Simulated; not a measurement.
# Rb4NCl: from a guess to a relaxed structure, part 3 of 4

Aim: relax a trial structure of Rb4NCl and see where it ends.

DFT PBE, scalar-relativistic, plane waves, PAW. The steps go on from the part before.

**5. Second relaxation, mesh chosen anew**

input.yaml

```yaml
crystal:
  lattice:
    - [0.0, 5.8080884674, 5.8080884674]
    - [5.8080884674, 0.0, 5.8080884674]
    - [5.8080884674, 5.8080884674, 0.0]
  atoms:
    - { symbol: Rb, position: [0.8762814046, 0.3745728651, 0.3745728651] }
    - { symbol: Rb, position: [0.3745728651, 0.3745728651, 0.3745728651] }
    - { symbol: Rb, position: [0.3745728651, 0.3745728651, 0.8762814046] }
    - { symbol: Rb, position: [0.3745728651, 0.8762814046, 0.3745728651] }
    - { symbol: "N", position: [0.75, 0.75, 0.75], spin: 2.55 }
    - { symbol: Cl, position: [0.0, 0.0, 0.0] }
basis:
  ecutwfc: 420
kpoints:
  mp_grid: { grid: [6, 6, 6] }
hamiltonian:
  xc: pbe
scf:
  occupations: { method: gaussian, width: 0.1 }
output:
  forces: true
  stress: true
  eigenvalues: true
  populations: true
  write_density: true
  write_potential: true
  elf: true
  volumetric_format: npy
magnetization:
  spin_polarized: true
relax:
  adjacent_minimum: "off"
  f_tol: 0.01
  max_steps: 80
  cell: { stress_tol: 0.05 }
```

The run is started by

```bash
$ dft run input.yaml --threads 1 --pin off --max-ram 2048MiB --backend cpu --events-out ev --progress --plain --runs-dir out
```

Standard output:

```text
Warning: RAYON_NUM_THREADS=1 ignored (pool sized by the plan → 1); use --threads N
Engine: dft, x86_64-unknown-linux-gnu
Pseudopotentials: kind: paw
Pseudopotential: Rb, paw, valence charge 9, recommended cutoff 420 eV (normal), Rb.paw
Pseudopotential: N, paw, valence charge 5, recommended cutoff 420 eV (normal), N.paw
Pseudopotential: Cl, paw, valence charge 7, recommended cutoff 420 eV (normal), Cl.paw
Functional definition: PBE
  parameter kappa = 0.804
  parameter beta = 0.06672455060314922
  exchange = pbe_x(kappa = kappa, mu = beta*pi^2/3)
  correlation = pbe_c(beta = beta)
Crystal: 6 atoms, lattice volume = 391.859 Å³
Basis set: ecut = 420 eV, 7727 PW (Γ), exchange–correlation on 120×120×120 points (8 copies of the dense FFT grid, shifted against one another)
Bands: 32, of which v1, the nominal top of the filled ones, is band 24 counted from 1 (23 counted from 0)
Symmetry: 24 space group operations
Space group: F-43m (ITA 216), of the structure as read, at distance tolerance 7.3e-5 Å
Magnetic group: BNS 216.74 (UNI 1576), of the structure as read, at distance tolerance 7.3e-5 Å
k-points: 16 of 216 (time reversal used)
Non-local potential: Rb, projectors of the file, l = 0: 3, l = 1: 2, l = 2: 2
Non-local potential: N, projectors of the file, l = 0: 2, l = 1: 2, l = 2: 1
Non-local potential: Cl, projectors of the file, l = 0: 2, l = 1: 2, l = 2: 2
PAW form: soft (Blöchl's): semilocal exchange-correlation on the pseudo side does not see the compensation charge
PAW one-centre angular grid: Rb, 110 points (default); XC on 64 Gauss nodes
PAW one-centre angular grid: N, 110 points (default); XC on 64 Gauss nodes
PAW one-centre angular grid: Cl, 110 points (default); XC on 64 Gauss nodes
Starting moments: Σ|m| = 2.55 μB on 1 of 6 sites
Initial wavefunctions: pseudopotential atomic-orbital guess
Functional: x = pbe(κ = 0.804, μ = 0.2195149727645171), c = pbe(β = 0.06672455060314922)
SCF iter   1: F=—  HF=-14536.610387 eV  |F-HF|=—  |Δ(HF+E_count)|=         —  Δρ=4.42e-2 (↑4.42e-2 ↓2.66e-2)  dr2=5.64e1  dr2_m=4.76e-1  M=2.129 μB ∫|m|=2.598 μB  β_m=0.30  ethr=3.10e-3  ⟨swp⟩=9.7  Hψ=5807  notcnv=0
preconditioner: auto → Kerker (q_TF=auto, 1.923 Å⁻¹)  [metal: Δε(μ)=0.028 eV  Ē_g=1.766 eV  σ=0.100 eV  W_gap=0.16  n_scr=58 (ndim 8)  ℏωp=6.5 eV  f_vac=0.013  D(μ)=8.66/eV (n_scr^D=58)]
spin=Collinear: Kerker preconditioning applied to the charge; magnetization (m = ρ↑ − ρ↓) channel mixes plain (no charge-response kernel on spin).
SCF iter   2: F=—  HF=-14531.096374 eV  |F-HF|=—  |Δ(HF+E_count)|=    5.51e0  Δρ=1.23e-2 (↑7.74e-3 ↓1.23e-2)  dr2=5.64e0  dr2_m=1.42e-1  M=2.926 μB ∫|m|=2.957 μB  β_m=1.00  ethr=3.10e-3  ⟨swp⟩=4.0  Hψ=2450  notcnv=0  defer=48
SCF iter   3: F=—  HF=-14530.426716 eV  |F-HF|=—  |Δ(HF+E_count)|=   6.70e-1  Δρ=5.86e-3 (↑5.86e-3 ↓5.69e-3)  dr2=3.31e0  dr2_m=1.05e-2  M=2.870 μB ∫|m|=2.974 μB  β_m=1.00  ethr=3.10e-3  ⟨swp⟩=3.0  Hψ=1776  notcnv=0  defer=60
SCF iter   4: F=—  HF=-14531.059526 eV  |F-HF|=—  |Δ(HF+E_count)|=   6.33e-1  Δρ=4.80e-2 (↑7.37e-3 ↓4.80e-2)  dr2=2.61e1  dr2_m=1.79e0  M=0.437 μB ∫|m|=1.244 μB  β_m=0.30  ethr=3.10e-3  ⟨swp⟩=5.6  Hψ=2553  notcnv=0  defer=66
SCF iter   5: F=—  HF=-14529.859803 eV  |F-HF|=—  |Δ(HF+E_count)|=    1.20e0  Δρ=8.89e-3 (↑5.75e-3 ↓8.89e-3)  dr2=1.97e0  dr2_m=1.03e-2  M=1.882 μB ∫|m|=2.102 μB  β_m=1.00  ethr=3.10e-3  ⟨swp⟩=3.1  Hψ=1931  notcnv=0  defer=73
SCF iter   6: F=—  HF=-14529.652313 eV  |F-HF|=—  |Δ(HF+E_count)|=   2.07e-1  Δρ=5.42e-3 (↑4.71e-3 ↓5.42e-3)  dr2=1.61e-1  dr2_m=7.99e-2  M=2.187 μB ∫|m|=2.453 μB  β_m=1.00  ethr=3.10e-3  ⟨swp⟩=2.3  Hψ=1405  notcnv=0  defer=68
SCF iter   7: F=—  HF=-14529.850785 eV  |F-HF|=—  |Δ(HF+E_count)|=   1.98e-1  Δρ=1.08e-2 (↑2.90e-3 ↓1.08e-2)  dr2=1.85e0  dr2_m=6.71e-2  M=2.737 μB ∫|m|=2.906 μB  β_m=1.00  ethr=3.36e-4  ⟨swp⟩=3.3  Hψ=1641  notcnv=0  defer=65
SCF iter   8: F=—  HF=-14529.816002 eV  |F-HF|=—  |Δ(HF+E_count)|=   3.48e-2  Δρ=6.75e-3 (↑5.01e-3 ↓6.75e-3)  dr2=1.58e0  dr2_m=3.00e-3  M=2.777 μB ∫|m|=2.951 μB  β_m=1.00  ethr=3.36e-4  ⟨swp⟩=2.2  Hψ=1684  notcnv=0  defer=65
SCF iter   9: F=—  HF=-14529.684882 eV  |F-HF|=—  |Δ(HF+E_count)|=   1.31e-1  Δρ=3.74e-3 (↑3.74e-3 ↓2.74e-3)  dr2=5.64e-1  dr2_m=1.45e-3  M=2.636 μB ∫|m|=2.846 μB  β_m=0.30  ethr=3.36e-4  ⟨swp⟩=2.5  Hψ=1589  notcnv=0  defer=63
Mixer restart at iter 9: flushing history
spin-set hold released at iteration 9 (site moments contracting): the magnetisation degrees of freedom join the quasi-Newton model from the next iteration; the mixer history was flushed
SCF iter  10: F=—  HF=-14529.666417 eV  |F-HF|=—  |Δ(HF+E_count)|=   1.85e-2  Δρ=5.47e-3 (↑1.99e-3 ↓5.47e-3)  dr2=1.13e-1  dr2_m=4.40e-2  M=2.176 μB ∫|m|=2.520 μB  β_m=0.25  ethr=3.36e-4  ⟨swp⟩=2.4  Hψ=1535  notcnv=0  defer=63
SCF iter  11: F=—  HF=-14529.670142 eV  |F-HF|=—  |Δ(HF+E_count)|=   3.72e-3  Δρ=3.15e-3 (↑1.91e-3 ↓3.15e-3)  dr2=1.49e-2  dr2_m=2.19e-2  M=2.237 μB ∫|m|=2.573 μB  β_m=0.20  ethr=2.36e-4  ⟨swp⟩=1.8  Hψ=1134  notcnv=0  defer=63
SCF iter  12: F=—  HF=-14529.683761 eV  |F-HF|=—  |Δ(HF+E_count)|=   1.36e-2  Δρ=2.23e-3 (↑1.45e-3 ↓2.23e-3)  dr2=7.47e-3  dr2_m=1.17e-2  M=2.221 μB ∫|m|=2.563 μB  β_m=0.32  ethr=3.11e-5  ⟨swp⟩=1.9  Hψ=1256  notcnv=0  defer=63
SCF iter  13: F=—  HF=-14529.696279 eV  |F-HF|=—  |Δ(HF+E_count)|=   1.25e-2  Δρ=7.47e-4 (↑7.47e-4 ↓6.25e-4)  dr2=1.50e-3  dr2_m=1.60e-3  M=2.213 μB ∫|m|=2.558 μB  β_m=0.77  ethr=1.56e-5  ⟨swp⟩=2.0  Hψ=1431  notcnv=0  defer=63
SCF iter  14: F=—  HF=-14529.699343 eV  |F-HF|=—  |Δ(HF+E_count)|=   3.06e-3  Δρ=7.58e-5 (↑7.58e-5 ↓7.26e-5)  dr2=4.31e-4  dr2_m=2.19e-6  M=2.191 μB ∫|m|=2.534 μB  β_m=0.89  ethr=3.13e-6  ⟨swp⟩=2.0  Hψ=1471  notcnv=0  defer=63
SCF iter  15: F=—  HF=-14529.699450 eV  |F-HF|=—  |Δ(HF+E_count)|=   1.07e-4  Δρ=3.43e-5 (↑2.87e-5 ↓3.43e-5)  dr2=6.73e-5  dr2_m=4.16e-7  M=2.197 μB ∫|m|=2.539 μB  β_m=0.94  ethr=8.98e-7  ⟨swp⟩=2.0  Hψ=1177  notcnv=0  defer=63
SCF iter  16: F=—  HF=-14529.699371 eV  |F-HF|=—  |Δ(HF+E_count)|=   7.88e-5  Δρ=5.15e-5 (↑1.62e-5 ↓5.15e-5)  dr2=5.31e-5  dr2_m=1.53e-6  M=2.200 μB ∫|m|=2.542 μB  β_m=0.97  ethr=1.40e-7  ⟨swp⟩=2.4  Hψ=1560  notcnv=0  defer=63
SCF iter  17: F=—  HF=-14529.699372 eV  |F-HF|=—  |Δ(HF+E_count)|=   8.67e-7  Δρ=2.22e-5 (↑6.97e-6 ↓2.22e-5)  dr2=9.01e-6  dr2_m=3.70e-7  M=2.198 μB ∫|m|=2.541 μB  β_m=0.91  ethr=1.11e-7  ⟨swp⟩=1.5  Hψ=1017  notcnv=0  defer=63
SCF iter  18: F=—  HF=-14529.699372 eV  |F-HF|=—  |Δ(HF+E_count)|=   2.68e-9  Δρ=7.66e-6 (↑2.50e-6 ↓7.66e-6)  dr2=1.05e-6  dr2_m=4.03e-8  M=2.198 μB ∫|m|=2.541 μB  β_m=0.95  ethr=1.88e-8  ⟨swp⟩=1.6  Hψ=999  notcnv=0  defer=63
SCF iter  19: F=-14529.699372 eV  HF=-14529.699372 eV  |F-HF|=1.55e-8  |Δ(HF+E_count)|=   7.81e-8  Δρ=1.94e-6 (↑9.95e-7 ↓1.94e-6)  dr2=5.74e-8  dr2_m=4.05e-9  M=2.197 μB ∫|m|=2.541 μB  ethr=2.08e-10  ⟨swp⟩=19.6  Hψ=9579  notcnv=0
SCF 1 converged in 19 iterations: F = -14529.699372 eV  dr2 = 5.74e-8
relax step   1: F+E_penalty+E_count = -14529.69937209 eV  Δ(F+E_penalty+E_count) = +0.000e0 eV  max|allowed force component| = 3.156e-3 eV/Å  Δτ_max = 0.0000 Å  P = -0.004 GPa  Ω = 391.859 Å³  (19 SCF iters, dr2 threshold 1.00e-7 eV, accepted)
Initial density: handed on by an earlier stage of this run
Starting moments: Σ|m| = 2.55 μB on 1 of 6 sites; this step starts from the density that it was given
Initial wavefunctions: pseudopotential atomic-orbital guess (no wavefunctions were taken with the density)
iter 1 solved again at ethr=9.11e-6 eV; its pass at ethr=3.10e-3 eV (dr2=4.37e-3 eV) is discarded
SCF iter   1: F=—  HF=-14529.699445 eV  |F-HF|=—  |Δ(HF+E_count)|=         —  Δρ=3.73e-6 (↑2.92e-6 ↓3.73e-6)  dr2=1.31e-7  dr2_m=3.80e-9  M=2.197 μB ∫|m|=2.541 μB  β_m=0.30  ethr=9.11e-6  ⟨swp⟩=3.3  Hψ=7520  notcnv=0
eigensolver tolerance schedule: the retry pair's looser diagonalisation over-reported the residual by 33268.90 of it (diagonalisation noise at an unbounded share of the residual, at the tolerance the schedule requests for it); recorded, not acted on — ethr = c·dr2/N_el stays at c = 1.0e-1
preconditioner: auto → Kerker (q_TF=auto, 1.923 Å⁻¹)  [metal: Δε(μ)=0.035 eV  Ē_g=3.554 eV  σ=0.100 eV  W_gap=0.19  n_scr=58 (ndim 8)  ℏωp=6.5 eV  f_vac=0.137  D(μ)=7.90/eV (n_scr^D=58)]
spin=Collinear: Kerker preconditioning applied to the charge; magnetization (m = ρ↑ − ρ↓) channel mixes plain (no charge-response kernel on spin).
SCF iter   2: F=—  HF=-14529.699372 eV  |F-HF|=—  |Δ(HF+E_count)|=   7.25e-5  Δρ=2.94e-6 (↑1.20e-6 ↓2.94e-6)  dr2=1.28e-7  dr2_m=6.16e-9  M=2.197 μB ∫|m|=2.541 μB  β_m=0.26  ethr=2.74e-10  ⟨swp⟩=3.9  Hψ=3041  notcnv=0
SCF iter   3: F=—  HF=-14529.699372 eV  |F-HF|=—  |Δ(HF+E_count)|=   3.20e-9  Δρ=1.25e-6 (↑8.93e-7 ↓1.25e-6)  dr2=2.33e-8  dr2_m=1.74e-9  M=2.197 μB ∫|m|=2.541 μB  β_m=0.34  ethr=2.67e-10  ⟨swp⟩=1.0  Hψ=1025  notcnv=0
SCF iter   4: F=—  HF=-14529.699372 eV  |F-HF|=—  |Δ(HF+E_count)|=   7.75e-9  Δρ=8.23e-7 (↑6.92e-7 ↓8.23e-7)  dr2=1.09e-8  dr2_m=1.01e-9  M=2.197 μB ∫|m|=2.541 μB  β_m=0.67  ethr=4.86e-11  ⟨swp⟩=1.8  Hψ=1056  notcnv=0
SCF iter   5: F=—  HF=-14529.699372 eV  |F-HF|=—  |Δ(HF+E_count)|=   2.94e-8  Δρ=1.31e-6 (↑5.73e-7 ↓1.31e-6)  dr2=1.66e-8  dr2_m=1.31e-9  M=2.197 μB ∫|m|=2.541 μB  β_m=0.83  ethr=2.26e-11  ⟨swp⟩=3.0  Hψ=1738  notcnv=0
SCF iter   6: F=—  HF=-14529.699372 eV  |F-HF|=—  |Δ(HF+E_count)|=   1.31e-9  Δρ=1.03e-6 (↑4.43e-7 ↓1.03e-6)  dr2=1.26e-8  dr2_m=6.61e-10  M=2.197 μB ∫|m|=2.541 μB  β_m=0.92  ethr=2.26e-11  ⟨swp⟩=2.0  Hψ=1063  notcnv=0
SCF iter   7: F=—  HF=-14529.699372 eV  |F-HF|=—  |Δ(HF+E_count)|=  5.64e-10  Δρ=5.05e-7 (↑2.80e-7 ↓5.05e-7)  dr2=3.23e-9  dr2_m=1.17e-10  M=2.197 μB ∫|m|=2.541 μB  β_m=0.73  ethr=2.26e-11  ⟨swp⟩=2.0  Hψ=1065  notcnv=0
SCF iter   8: F=—  HF=-14529.699372 eV  |F-HF|=—  |Δ(HF+E_count)|=  3.66e-10  Δρ=1.56e-7 (↑1.23e-7 ↓1.56e-7)  dr2=2.80e-10  dr2_m=1.04e-11  M=2.198 μB ∫|m|=2.541 μB  β_m=0.87  ethr=6.72e-12  ⟨swp⟩=2.0  Hψ=1070  notcnv=0
SCF iter   9: F=-14529.699372 eV  HF=-14529.699372 eV  |F-HF|=3.27e-11  |Δ(HF+E_count)|=  2.02e-10  Δρ=7.71e-8 (↑4.95e-8 ↓7.71e-8)  dr2=5.92e-11  dr2_m=2.78e-12  M=2.198 μB ∫|m|=2.541 μB  ethr=1.00e-12  ⟨swp⟩=7.1  Hψ=5989  notcnv=0
SCF 2 converged in 9 iterations: F = -14529.699372 eV  dr2 = 5.92e-11
relax step   2: F+E_penalty+E_count = -14529.69937217 eV  Δ(F+E_penalty+E_count) = -7.274e-8 eV  max|allowed force component| = 3.157e-3 eV/Å  Δτ_max = 0.0000 Å  P = -0.004 GPa  Ω = 391.859 Å³  stress off target by 4.43e-3 GPa  SCF on the basis re-selected at this cell (its energy is not comparable with the rows above)  (9 SCF iters)
basis re-selected at this cell: Δ(F+E_penalty+E_count) = -7.274e-8 eV, ΔP = -0.000 GPa vs the last step (what re-selecting the basis moved, of the pressure what is left beyond the Pulay correction that the steps carried, after the strain that the cell walked since its last selection, with what the two solves' SCF thresholds leave and, on support functions, any second-order correction that the steps lacked; it is no measure of the basis error at this ecutwfc). This SCF's stress stands 4.43e-3 GPa from its target on what of the cell is left free (relax.cell.stress_tol is 5.00e-2 GPa) and its largest allowed force component is 3.16e-3 eV/Å (relax.f_tol is 1.00e-2 eV/Å): within both
SCF converged after 9 iterations
Magnetization: 2.1975 μB (25.0988 up, 22.9012 down)
Absolute magnetization: 2.5412 μB (∫|ρ↑−ρ↓|, with the PAW one-centre terms)
Spin contamination: 0.2444 ħ² per cell (⟨S²⟩ above its minimum at these occupations)
Per-site moments (μB) at R_I (Å): [(-0.005586324515490018, 1.68832331534776), (-0.005586324515490386, 1.68832331534776), (-0.005586324515489695, 1.68832331534776), (-0.00558632451549005, 1.68832331534776), (2.3125227566756794, 1.9871428430815212), (-0.0070577429315278415, 1.985908644092456)]
Free energy (F): -14529.699372 eV
Harris-Foulkes:  -14529.699372 eV  (|F-HF|=3.27e-11)
Internal energy: -14529.659873 eV  (E = F + TS)
E sigma→0 (E₀):  -14529.679623 eV
Entropy (-TS):   -0.039499 eV (-6.583 meV/atom)
Fermi energy:    1.997947 eV
--- Per-component energies (eV) ---
  E_band       = -539.352420
  E_kinetic    = 1044.785566
  E_local      = -3428.331939  (includes V_loc(G=0)·N_el)
  E_nonlocal   = 771.265529
  E_hartree    = 986.212824
  E_xc         = -682.670074
  E_vxc        = -736.509037  (∫ρ·V_xc dr)
  E_paw        = -11257.743329  (= ΣΔE_a)
  E_vpaw       = -162.988399  (= ΣTr[D̂ρ^β])
  E_aug_tail   = 0.000169  (compensation charges beyond the density's cutoff)
  E_ewald      = -1963.178621
  E_smearing   = -0.039499  (= −TS)
  E_closure    = 0.000000  (closes the sum)
  Σ components = -14529.699372   (vs F -14529.699372, Δ=0.00e0)
--- Forces (eV/Å), atoms counted from 1 ---
  atom   1  Rb     0.00315689    -0.00315689    -0.00315689
  atom   2  Rb     0.00315689     0.00315689     0.00315689
  atom   3  Rb    -0.00315689    -0.00315689     0.00315689
  atom   4  Rb    -0.00315689     0.00315689    -0.00315689
  atom   5  N     -0.00000000    -0.00000000     0.00000000
  atom   6  Cl    -0.00000000     0.00000000    -0.00000000
  max |Σ_I F_I| component: 6.36e-18 eV/Å
--- Stress (GPa, compression-positive) ---
       -0.004429       0.000000       0.000000
        0.000000      -0.004429      -0.000000
        0.000000      -0.000000      -0.004429
  P = ⅓ Tr σ = -0.0044 GPa (-0.044 kbar)
--- Band table (eV; the first three rows and the last of 32) ---
  k-point 0 ↑: bands = ["-27.3881", "-27.3491", "-27.3491", "-27.3491", "-12.1083", "-11.8888", "-11.8307", "-11.5804", "-11.5804", "-11.5804", "-11.5068", "-11.5068", "-11.3328", "-11.3328", "-11.3328", "-11.2747", "-11.2747", "-11.2747", "-0.6162", "-0.6162", "-0.6162", "-0.4907", "-0.4907", "-0.4907", "0.4425", "3.0762", "3.2124", "3.2124", "3.2124", "4.0791", "4.4330", "4.4330"]
  k-point 1 ↑: bands = ["-27.3862", "-27.3511", "-27.3491", "-27.3491", "-12.1085", "-11.8887", "-11.8098", "-11.5741", "-11.5710", "-11.5710", "-11.5017", "-11.5017", "-11.3445", "-11.3445", "-11.3328", "-11.3059", "-11.2784", "-11.2784", "-0.6232", "-0.6190", "-0.6190", "-0.5101", "-0.4871", "-0.4871", "0.5905", "3.0124", "3.1992", "3.2517", "3.2517", "4.0164", "4.3706", "4.4875"]
  k-point 2 ↑: bands = ["-27.3816", "-27.3557", "-27.3491", "-27.3491", "-12.1089", "-11.8890", "-11.7627", "-11.5542", "-11.5542", "-11.5479", "-11.4795", "-11.4795", "-11.3869", "-11.3807", "-11.3807", "-11.3328", "-11.2834", "-11.2834", "-0.6688", "-0.6238", "-0.6238", "-0.5012", "-0.4809", "-0.4809", "0.9443", "2.5781", "3.3346", "3.3346", "3.4587", "3.9040", "4.1766", "4.5931"]
  k-point 15 ↓: bands = ["-27.3722", "-27.3705", "-27.3518", "-27.3518", "-12.1127", "-11.6336", "-11.6242", "-11.5130", "-11.5121", "-11.4603", "-11.4533", "-11.4520", "-11.4466", "-11.3891", "-11.3886", "-11.3132", "-11.3131", "-8.6225", "-0.5709", "-0.5493", "-0.5442", "1.4611", "1.7229", "1.9913", "2.2012", "2.4657", "3.3292", "3.5294", "4.0808", "4.1022", "4.2831", "4.2960"]
--- Relaxed structure (1 steps of the walk, 1 accepted, 1 SCFs on fresh bases) ---
  F+E_penalty+E_count = -14529.69937217 eV   max|allowed force component| = 3.157e-3 eV/Å   (the final SCF, on the basis selected at the relaxed cell)
  cell:  # Å, volume = 391.8589 Å³
    - [0.0, 5.8080884674, 5.8080884674]
    - [5.8080884674, 0.0, 5.8080884674]
    - [5.8080884674, 5.8080884674, 0.0]
  atoms:
    - { symbol: Rb, position: [0.8762814046250003, 0.374572865125, 0.3745728651249999] }
    - { symbol: Rb, position: [0.374572865125, 0.374572865125, 0.374572865125] }
    - { symbol: Rb, position: [0.374572865125, 0.374572865125, 0.8762814046250003] }
    - { symbol: Rb, position: [0.374572865125, 0.8762814046250003, 0.3745728651249999] }
    - { symbol: N, position: [0.75, 0.75, 0.75] }
    - { symbol: Cl, position: [0.0, 0.0, 0.0] }
--- Löwdin populations: 6 sites ---
  site symbol       q [e]    m [muB]
     0     Rb      8.5769    -0.0561
     1     Rb      8.5769    -0.0561
     2     Rb      8.5769    -0.0561
     3     Rb      8.5769    -0.0561
     4      N      5.4943     2.3958
     5     Cl      7.7900    -0.0027
  spilling = 0.008503 (of n_electrons = 48.000000)
```

Wall time 1.8 min (1 thread of Intel Xeon Platinum 8223CL at 3.00GHz (Skylake/Cascade Lake), shared host); peak memory 0.81 GiB.

The steps of the relaxation:

| step | E - E(step 1) (eV/cell) | largest force component (eV/Å) | pressure (GPa) | volume (Å³) |
| --- | --- | --- | --- | --- |
| 1 | 0.0000 | 0.0032 | 0.00 | 391.86 |
| 2 | 0.0000 | 0.0032 | 0.00 | 391.86 |

Step 1 is the start. Step 2 repeats the geometry before it on a plane-wave basis chosen anew for that cell, so its energy need not be comparable with the rows above.

Lengths and angles in the start's conventional setting:

|  | before | after | change |
| --- | --- | --- | --- |
| a (Å) | 11.616 | 11.616 | 0.0 % |
| b (Å) | 11.616 | 11.616 | 0.0 % |
| c (Å) | 11.616 | 11.616 | 0.0 % |
| volume (Å³/atom) | 65.31 | 65.31 | 0.0 % |
| shortest distance (Å) | 4.093 | 4.093 | 0.0 % |
| space group (0.01 Å) | F-43m | F-43m | same |

Forces and stress were held to the start's 24 operations: a distortion of lower symmetry was not tested.

Site by site:

| atom | moment in the atom's sphere (μB) | Löwdin electrons |
| --- | --- | --- |
| Rb1 | -0.01 | 8.58 |
| Rb2 | -0.01 | 8.58 |
| Rb3 | -0.01 | 8.58 |
| Rb4 | -0.01 | 8.58 |
| N5 | 2.31 | 5.49 |
| Cl6 | -0.01 | 7.79 |

The Löwdin counts miss 0.41 of the 48 electrons, which the atomic orbitals do not span, so they are no charges.

Axes a, b and c in the maps are those of this run's conventional cell (a, b, c = 11.616, 11.616, 11.616 Å).

Density in a lattice plane of the grid's cell (edges 11.62 and 11.62 Å, at 0.125 of the third edge), which holds Rb.

Values in e/Å³, 12 rows by 12 columns:
```
0.04 0.02 0.01 0.05 1.68 1.65 0.06 0.02 0.01 0.01 0.00 0.02
0.01 0.01 0.01 0.06 1.70 1.68 0.05 0.01 0.01 0.02 0.01 0.00
0.01 0.05 0.06 0.03 0.06 0.05 0.01 0.01 0.02 0.05 0.02 0.01
0.05 1.68 1.70 0.06 0.01 0.01 0.01 0.00 0.01 0.02 0.01 0.01
0.06 1.65 1.68 0.05 0.01 0.02 0.04 0.02 0.00 0.01 0.01 0.02
0.03 0.06 0.05 0.01 0.01 0.04 0.11 0.04 0.01 0.01 0.05 0.06
0.06 0.02 0.01 0.01 0.00 0.02 0.04 0.02 0.01 0.05 1.68 1.65
0.05 0.01 0.01 0.02 0.01 0.00 0.01 0.01 0.01 0.06 1.70 1.68
0.01 0.01 0.02 0.05 0.02 0.01 0.01 0.05 0.06 0.03 0.06 0.05
0.01 0.00 0.01 0.02 0.01 0.01 0.05 1.68 1.70 0.06 0.01 0.01
0.04 0.02 0.00 0.01 0.01 0.02 0.06 1.65 1.68 0.05 0.01 0.02
0.11 0.04 0.01 0.01 0.05 0.06 0.03 0.06 0.05 0.01 0.01 0.04
```
Columns run along the first of these edges and rows up along the second, over one cell in 12 and 12 even steps from the bottom left corner. Atoms in the plane (fractional): Rb at (0.37, 0.87), Rb at (0.87, 0.37), Rb at (0.13, 0.63), Rb at (0.63, 0.13).

ELF in the same plane.

Ten even steps from '0' (0.01) to '9' (0.87):
```
653000069994011000000035
321000299399102100000012
000010299399201000100000
000001049996000012321000
002210101220000013431000
069994010000000012321000
299399201000000000100010
199399200012321000000120
049996000035653000000011
101210000146764100001210
011000000035653000069994
102100000012321000299399
201000100000000010299399
000012321000000001049996
000013431000002210101220
000012321000069994010000
000000100010299399201000
321000000120199399200012
653000000011049996000035
764100001210101210000146
```
Columns run along the first of these edges and rows up along the second, over one cell in 24 and 20 even steps from the bottom left corner. Atoms in the plane (fractional): Rb at (0.37, 0.87), Rb at (0.87, 0.37), Rb at (0.13, 0.63), Rb at (0.63, 0.13).

Both are smooth fields of the valence electrons: close to the nuclei they are not physical.

Spin density (up less down) in a lattice plane of the grid's cell (edges 11.62 and 11.62 Å, at 0.125 of the third edge), which holds Rb.

Ten even steps from ' ' (0.00 e/Å³) to '@' (0.02 e/Å³):
```
                    ....                        
                                    ......      
                    ..          ....::::....    
          ......              ..::++**++::..    
        ..........            ..--##@@##--..    
          ......              ..::++**++::..    
    ..                        ....::::....      
                                ......          
  ....                                          
..                                              
                                            ....
            ......                              
        ....::::....                        ..  
      ..::++**++::..              ......        
      ..--##@@##--..            ..........      
      ..::++**++::..              ......        
      ....::::....          ..                  
        ......                                  
                          ....                  
                        ..                      
```
Columns run along the first of these edges and rows up along the second, over one cell in 24 and 20 even steps from the bottom left corner. Atoms in the plane (fractional): Rb at (0.37, 0.87), Rb at (0.87, 0.37), Rb at (0.13, 0.63), Rb at (0.63, 0.13).

Outside the cores ELF peaks at 0.87 in the shell around Cl, 0.8 Å from Cl; 0.86 in the shell around N, 0.7 Å from N; 0.77 between the atoms, 2.5 Å from Rb.

(Continued in part 4 of 4.)
